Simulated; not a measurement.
**CH₇BFNSi: a spread of methods and bases**

Aim: run CH₇BFNSi under a spread of inputs, and see what each costs and gives.

The runs use an electronic-structure code, Gaussian basis; the settings change from run to run.

### 1 The molecule

An earlier PBE0-D4 in a triple-zeta def2 set relaxation fixed the geometry.

SMILES `BC[SiH](N)F`, 12 atoms, charge 0, spin multiplicity 1.

Atoms are counted from 1 here; the program's logs count them from 0.

Bond lengths: B1–C2 1.537 Å, B1–H6 1.198 Å, B1–H7 1.196 Å, C2–Si3 1.871 Å, C2–H8 1.095 Å, C2–H9 1.096 Å, Si3–N4 1.698 Å, Si3–F5 1.607 Å, Si3–H10 1.479 Å, N4–H11 1.007 Å, N4–H12 1.007 Å. Angles: C2–B1–H6 120.2°, C2–B1–H7 121.1°, H6–B1–H7 118.6°, B1–C2–Si3 109.9°, B1–C2–H8 114.1°, B1–C2–H9 113.8°, Si3–C2–H8 105.4°, Si3–C2–H9 102.7°, H8–C2–H9 110.0°, C2–Si3–N4 109.3°, C2–Si3–F5 107.0°, C2–Si3–H10 113.8°, N4–Si3–F5 113.4°, N4–Si3–H10 107.6°, F5–Si3–H10 105.7°, Si3–N4–H11 121.0°, Si3–N4–H12 122.1°, H11–N4–H12 111.6°.

### 2 B3LYP/6-31G

This run has relativity set to scalar.

Input file in.yaml:

```yaml
crystal:
  periodic: [false, false, false]
  atoms:
    - {symbol: B, position_ang: [-0.482358, 1.755947, 1.017905]}
    - {symbol: C, position_ang: [-0.680276, 0.267480, 0.689408]}
    - {symbol: Si, position_ang: [0.667103, -0.312357, -0.471883]}
    - {symbol: N, position_ang: [0.323677, -1.894114, -0.984405]}
    - {symbol: F, position_ang: [0.738439, 0.748924, -1.676835]}
    - {symbol: H, position_ang: [0.290514, 2.088109, 1.871492]}
    - {symbol: H, position_ang: [-1.055376, 2.606357, 0.402127]}
    - {symbol: H, position_ang: [-1.622324, 0.043406, 0.177160]}
    - {symbol: H, position_ang: [-0.555760, -0.395445, 1.553051]}
    - {symbol: H, position_ang: [2.015994, -0.320652, 0.135437]}
    - {symbol: H, position_ang: [1.035877, -2.468436, -1.404484]}
    - {symbol: H, position_ang: [-0.598509, -2.174320, -1.274973]}
basis:
  gaussian: {orbitals: 6-31G}
hamiltonian: {xc: {name: B3LYP}, pseudopotentials: {relativity: scalar}}
```

Command:

```console
dft run in.yaml --threads 4 --pin off --events-out ev --progress --plain --max-ram 10444MiB
```

The log of the run:

```text
Functional definition: B3LYP
  name "B3LYP"
  cite "Stephens, Devlin, Chabalowski & Frisch, J. Phys. Chem. 98, 11623 (1994) doi:10.1021/j100096a001"
  cite "Becke, Phys. Rev. A 38, 3098 (1988) doi:10.1103/PhysRevA.38.3098"
  cite "Lee, Yang & Parr, Phys. Rev. B 37, 785 (1988) doi:10.1103/PhysRevB.37.785"
  cite "Vosko, Wilk & Nusair, Can. J. Phys. 58, 1200 (1980) doi:10.1139/p80-159"
  parameter a0 = 0.2
  parameter ax = 0.72
  parameter ac = 0.81
  exchange = (1 - a0 - ax)*slater_x + ax*b88_x + a0*exact_x
  correlation = (1 - ac)*vwn_rpa_c + ac*lyp_c
827 factors; integrals over basis functions are off by at most 2.3e-4 eV
mean field evaluation 1: about -13919.5075 eV, gradient 7.1e1 eV
mean field evaluation 2: about -13910.8013 eV, gradient 9.2e1 eV
mean field evaluation 4: about -13929.5583 eV, gradient 4.3e0 eV
mean field evaluation 8: about -13929.7706 eV, gradient 2.4e-1 eV
mean field evaluation 16: about -13929.7707 eV, gradient 3.9e-5 eV
mean field -13929.77066625 eV, -511.9096300470 hartree, gradient 3.9e-5 eV, S^2 0.000000; 0 other end points of the search recorded, 0 dependent functions left out
reference -13929.77091437 eV, -511.9096391651 hartree; 24, 24 occupied and 39, 39 virtual orbitals, 827 factors
Total energy: -13929.77091437 eV, -511.9096391651 hartree
Relativity: scalar
```

It took 0.5 s on 4 threads of Intel Xeon 6975P-C, shared host.

### 3 r2SCAN0/aug-pcseg-2

Set apart from the defaults: atoms shaken by 0.03 Å, finite nuclei.

Input file in.yaml:

```yaml
crystal:
  periodic: [false, false, false]
  atoms:
    - {symbol: B, position_ang: [-0.448177, 1.750860, 1.063558]}
    - {symbol: C, position_ang: [-0.648795, 0.262073, 0.672440]}
    - {symbol: Si, position_ang: [0.652777, -0.305351, -0.514789]}
    - {symbol: N, position_ang: [0.295584, -1.898929, -0.974233]}
    - {symbol: F, position_ang: [0.717979, 0.734820, -1.700818]}
    - {symbol: H, position_ang: [0.256049, 2.072273, 1.852510]}
    - {symbol: H, position_ang: [-1.033648, 2.538466, 0.422156]}
    - {symbol: H, position_ang: [-1.653980, 0.012309, 0.200838]}
    - {symbol: H, position_ang: [-0.581715, -0.394735, 1.543941]}
    - {symbol: H, position_ang: [2.017588, -0.276835, 0.097862]}
    - {symbol: H, position_ang: [0.991076, -2.462033, -1.390851]}
    - {symbol: H, position_ang: [-0.621541, -2.189832, -1.296673]}
basis:
  gaussian: {orbitals: aug-pcseg-2, nuclear_model: gaussian}
hamiltonian: {xc: {name: r2SCAN0}}
output: {forces: true}
```

Launched as before.

The log of the run (excerpt; [...] marks lines left out):

```text
Functional definition: r2SCAN0
  name "r2SCAN0"
  cite "Bursch, Neugebauer, Ehlert & Grimme, J. Chem. Phys. 156, 134105 (2022) doi:10.1063/5.0086040"
  cite "Furness, Kaplan, Ning, Perdew & Sun, J. Phys. Chem. Lett. 11, 8208 (2020) doi:10.1021/acs.jpclett.0c02405"
  cite "Furness, Kaplan, Ning, Perdew & Sun, J. Phys. Chem. Lett. 11, 9248 (2020) doi:10.1021/acs.jpclett.0c03077"
  parent r2scan
[...]
1554 factors; their error is unknown
[...]
mean field -13912.62891318 eV, -511.2796822407 hartree, gradient 1.8e-5 eV, S^2 0.000000; 0 other end points of the search recorded, 0 dependent functions left out
[...]
reference -13912.62893349 eV, -511.2796829872 hartree; 24, 24 occupied and 371, 371 virtual orbitals, 1554 factors
Total energy: -13912.62893349 eV, -511.2796829872 hartree
Atom 0 at    -0.448177     1.750860     1.063558 Å, force    -1.725060    -1.353165    -2.149507 eV/Å
[...]
Atom 2 at     0.652777    -0.305351    -0.514789 Å, force     0.313788    -0.492712     0.824654 eV/Å
Atom 3 at     0.295584    -1.898929    -0.974233 Å, force    -0.837717     0.255536    -0.100073 eV/Å
Atom 4 at     0.717979     0.734820    -1.700818 Å, force    -0.056032     0.292670    -0.456526 eV/Å
Atom 5 at     0.256049     2.072273     1.852510 Å, force     1.600958     0.654627     1.842944 eV/Å
Atom 6 at    -1.033648     2.538466     0.422156 Å, force    -0.169579     0.532133    -0.112349 eV/Å
Atom 7 at    -1.653980     0.012309     0.200838 Å, force     1.225114     0.574034     0.336289 eV/Å
Atom 8 at    -0.581715    -0.394735     1.543941 Å, force     0.332245    -0.066306    -0.125117 eV/Å
Atom 9 at     2.017588    -0.276835     0.097862 Å, force    -0.340869    -0.120716    -0.227481 eV/Å
Atom 10 at     0.991076    -2.462033    -1.390851 Å, force     0.572462    -0.437669    -0.296753 eV/Å
Atom 11 at    -0.621541    -2.189832    -1.296673 Å, force     0.467756     0.280275     0.273333 eV/Å
Dipole moment:    -0.153528    -0.466232     0.017367 e Å
```

Run time: 7.5 s. Hardware: 4 threads of Intel Xeon 6975P-C, shared host; peak memory 1.7 GiB.

Largest force 3.070 eV/Å, dipole 2.36 D.

### 4 wB97M-V/def2-SVP

Set apart from the defaults: atoms shaken by 0.15 Å, relativity set to none, high accuracy.

Input file in.yaml:

```yaml
crystal:
  periodic: [false, false, false]
  atoms:
    - {symbol: B, position_ang: [-0.612520, 1.730916, 1.080570]}
    - {symbol: C, position_ang: [-0.515428, 0.388555, 0.661804]}
    - {symbol: Si, position_ang: [0.674190, -0.583885, -0.659397]}
    - {symbol: N, position_ang: [0.137083, -2.206724, -0.942429]}
    - {symbol: F, position_ang: [0.854705, 0.616901, -1.512846]}
    - {symbol: H, position_ang: [0.485024, 2.159535, 2.028779]}
    - {symbol: H, position_ang: [-1.265347, 2.449609, 0.417333]}
    - {symbol: H, position_ang: [-1.664075, 0.024625, 0.485668]}
    - {symbol: H, position_ang: [-0.706316, -0.244252, 1.499289]}
    - {symbol: H, position_ang: [1.927124, -0.373879, 0.385528]}
    - {symbol: H, position_ang: [1.201818, -2.384328, -1.546198]}
    - {symbol: H, position_ang: [-0.718162, -2.164852, -1.323046]}
basis:
  gaussian: {orbitals: def2-SVP}
hamiltonian: {xc: {name: wB97M-V}, pseudopotentials: {relativity: none}}
accuracy: high
output: {forces: true}
```

Launched as before.

The log of the run (excerpt; [...] marks lines left out):

```text
Functional definition: wB97M-V
  name "wB97M-V"
  cite "Mardirossian & Head-Gordon, J. Chem. Phys. 144, 214110 (2016) doi:10.1063/1.4952647"
  cite "Becke, J. Chem. Phys. 107, 8554 (1997) doi:10.1063/1.475007"
  cite "Vydrov & Van Voorhis, J. Chem. Phys. 133, 244103 (2010) doi:10.1063/1.3521275"
  # Of w^i u^j: cxij and so on, Table III.
[...]
  gx(w, u) = 1 - cx + cx01*u + cx10*w
  gss(w, u) = css00 + css04*u^4 + css10*w + css20*w^2 + css43*w^4*u^3
  gos(w, u) = cos00 + cos10*w + (cos20 + cos21*u)*w^2 + (cos60 + cos61*u)*w^6
[...]
      + integral(e_c_pw_mod_opposite_spin*gos(b97_w_opposite, b97_u_opposite)) + vv10(b, c)
2575 factors; integrals over basis functions are off by at most 4.0e-9 eV
449 factors; integrals over basis functions are off by at most 2.3e-9 eV
[...]
Atom 2 at     0.674190    -0.583885    -0.659397 Å, force    -0.783017    -1.880283    10.055893 eV/Å
Atom 3 at     0.137083    -2.206724    -0.942429 Å, force     9.507738     1.414665     0.574585 eV/Å
Atom 4 at     0.854705     0.616901    -1.512846 Å, force     0.995865     4.674040    -5.730981 eV/Å
Atom 5 at     0.485024     2.159535     2.028779 Å, force    -2.752466    -0.556103    -1.796239 eV/Å
Atom 6 at    -1.265347     2.449609     0.417333 Å, force    -0.571079     1.106562     0.299196 eV/Å
Atom 7 at    -1.664075     0.024625     0.485668 Å, force     1.475548     1.274614    -1.401806 eV/Å
Atom 8 at    -0.706316    -0.244252     1.499289 Å, force     1.828028    -1.084804     1.990405 eV/Å
Atom 9 at     1.927124    -0.373879     0.385528 Å, force    -0.898478    -1.260701    -1.873743 eV/Å
Atom 10 at     1.201818    -2.384328    -1.546198 Å, force    -4.750762    -0.622716     1.290502 eV/Å
Atom 11 at    -0.718162    -2.164852    -1.323046 Å, force    -4.133773    -0.691457    -3.171400 eV/Å
Dipole moment:    -0.104622    -0.767454    -0.642591 e Å
```

Run time: 14 s. Hardware: 4 threads of Intel Xeon 6975P-C, shared host; peak memory 0.82 GiB.

Largest force 10.260 eV/Å, dipole 4.83 D.

### 5 B97M-V/def2-mTZVPP

Set apart from the defaults: charge +1, multiplicity 2, finite nuclei.

Input file in.yaml:

```yaml
crystal:
  periodic: [false, false, false]
  atoms:
    - {symbol: B, position_ang: [-0.482358, 1.755947, 1.017905]}
    - {symbol: C, position_ang: [-0.680276, 0.267480, 0.689408]}
    - {symbol: Si, position_ang: [0.667103, -0.312357, -0.471883]}
    - {symbol: N, position_ang: [0.323677, -1.894114, -0.984405]}
    - {symbol: F, position_ang: [0.738439, 0.748924, -1.676835]}
    - {symbol: H, position_ang: [0.290514, 2.088109, 1.871492]}
    - {symbol: H, position_ang: [-1.055376, 2.606357, 0.402127]}
    - {symbol: H, position_ang: [-1.622324, 0.043406, 0.177160]}
    - {symbol: H, position_ang: [-0.555760, -0.395445, 1.553051]}
    - {symbol: H, position_ang: [2.015994, -0.320652, 0.135437]}
    - {symbol: H, position_ang: [1.035877, -2.468436, -1.404484]}
    - {symbol: H, position_ang: [-0.598509, -2.174320, -1.274973]}
basis:
  gaussian: {orbitals: def2-mTZVPP, nuclear_model: gaussian}
total_charge: 1
magnetization: {spin_polarized: true, initial_magnetization: 1}
hamiltonian: {xc: {name: B97M-V}}
```

The command is unchanged.

The log of the run (excerpt; [...] marks lines left out):

```text
Functional definition: B97M-V
  name "B97M-V"
  cite "Mardirossian & Head-Gordon, J. Chem. Phys. 142, 074111 (2015) doi:10.1063/1.4907719"
  cite "Becke, J. Chem. Phys. 107, 8554 (1997) doi:10.1063/1.475007"
  cite "Vydrov & Van Voorhis, J. Chem. Phys. 133, 244103 (2010) doi:10.1063/1.3521275"
  # Of w^i u^j: cxij and so on, Table III.
[...]
  gx(w, u) = cx00 + cx01*u + cx02*u^2 + (cx10 + cx11*u)*w
  gss(w, u) = css00 + css02*u^2 + css10*w + (css32*w^3 + css42*w^4)*u^2
  gos(w, u) = cos00 + cos01*u + cos03*u^3 + cos10*w + cos32*w^3*u^2
[...]
      + integral(e_c_pw_mod_opposite_spin*gos(b97_w_opposite, b97_u_opposite)) + vv10(b, c)
1314 factors; their error is unknown
[...]
mean field -13903.85589803 eV, -510.9572798805 hartree, gradient 1.7e-5 eV, S^2 0.754692; 6 other end points of the search recorded, 0 dependent functions left out
reference -13903.85595983 eV, -510.9572821518 hartree; 24, 23 occupied and 124, 125 virtual orbitals, 1314 factors
Total energy: -13903.85595983 eV, -510.9572821518 hartree
```

Wall time 11 s (4 threads of Intel Xeon 6975P-C, shared host); peak memory 0.6 GiB.

⟨S²⟩ 0.755.

### 6 BHLYP/def2-SVP

Set apart from the defaults: multiplicity 3.

in.yaml: that of step 5 with these lines changed.

```diff
@@ -16,5 +16,4 @@
 basis:
-  gaussian: {orbitals: def2-mTZVPP, nuclear_model: gaussian}
-total_charge: 1
-magnetization: {spin_polarized: true, initial_magnetization: 1}
-hamiltonian: {xc: {name: B97M-V}}
+  gaussian: {orbitals: def2-SVP}
+magnetization: {spin_polarized: true, initial_magnetization: 2}
+hamiltonian: {xc: {name: BHLYP}}
```

The command is unchanged.

The log of the run:

```text
Functional definition: BHLYP
  name "BHLYP"
  cite "Becke, J. Chem. Phys. 98, 1372 (1993) doi:10.1063/1.464304"
  cite "Becke, Phys. Rev. A 38, 3098 (1988) doi:10.1103/PhysRevA.38.3098"
  cite "Lee, Yang & Parr, Phys. Rev. B 37, 785 (1988) doi:10.1103/PhysRevB.37.785"
  parameter a = 0.5
  exchange = (1 - a)*b88_x + a*exact_x
  correlation = lyp_c
1090 factors; integrals over basis functions are off by at most 1.1e-3 eV
mean field evaluation 1: about -13890.7253 eV, gradient 4.0e1 eV
mean field evaluation 2: about -13892.0869 eV, gradient 3.8e1 eV
mean field evaluation 4: about -13898.3718 eV, gradient 1.7e0 eV
mean field evaluation 8: about -13898.4949 eV, gradient 4.3e-1 eV
mean field evaluation 16: about -13898.5173 eV, gradient 1.2e-1 eV
mean field evaluation 32: about -13898.5228 eV, gradient 8.4e-5 eV
mean field -13898.52284110 eV, -510.7612936534 hartree, gradient 1.8e-5 eV, S^2 2.009275; 4 other end points of the search recorded, 0 dependent functions left out
reference -13898.52302007 eV, -510.7613002304 hartree; 25, 23 occupied and 84, 86 virtual orbitals, 1090 factors
Total energy: -13898.52302007 eV, -510.7613002304 hartree
```

Wall time 2.6 s (4 threads of Intel Xeon 6975P-C, shared host).

⟨S²⟩ 2.009.

[end of part 1 of 2]
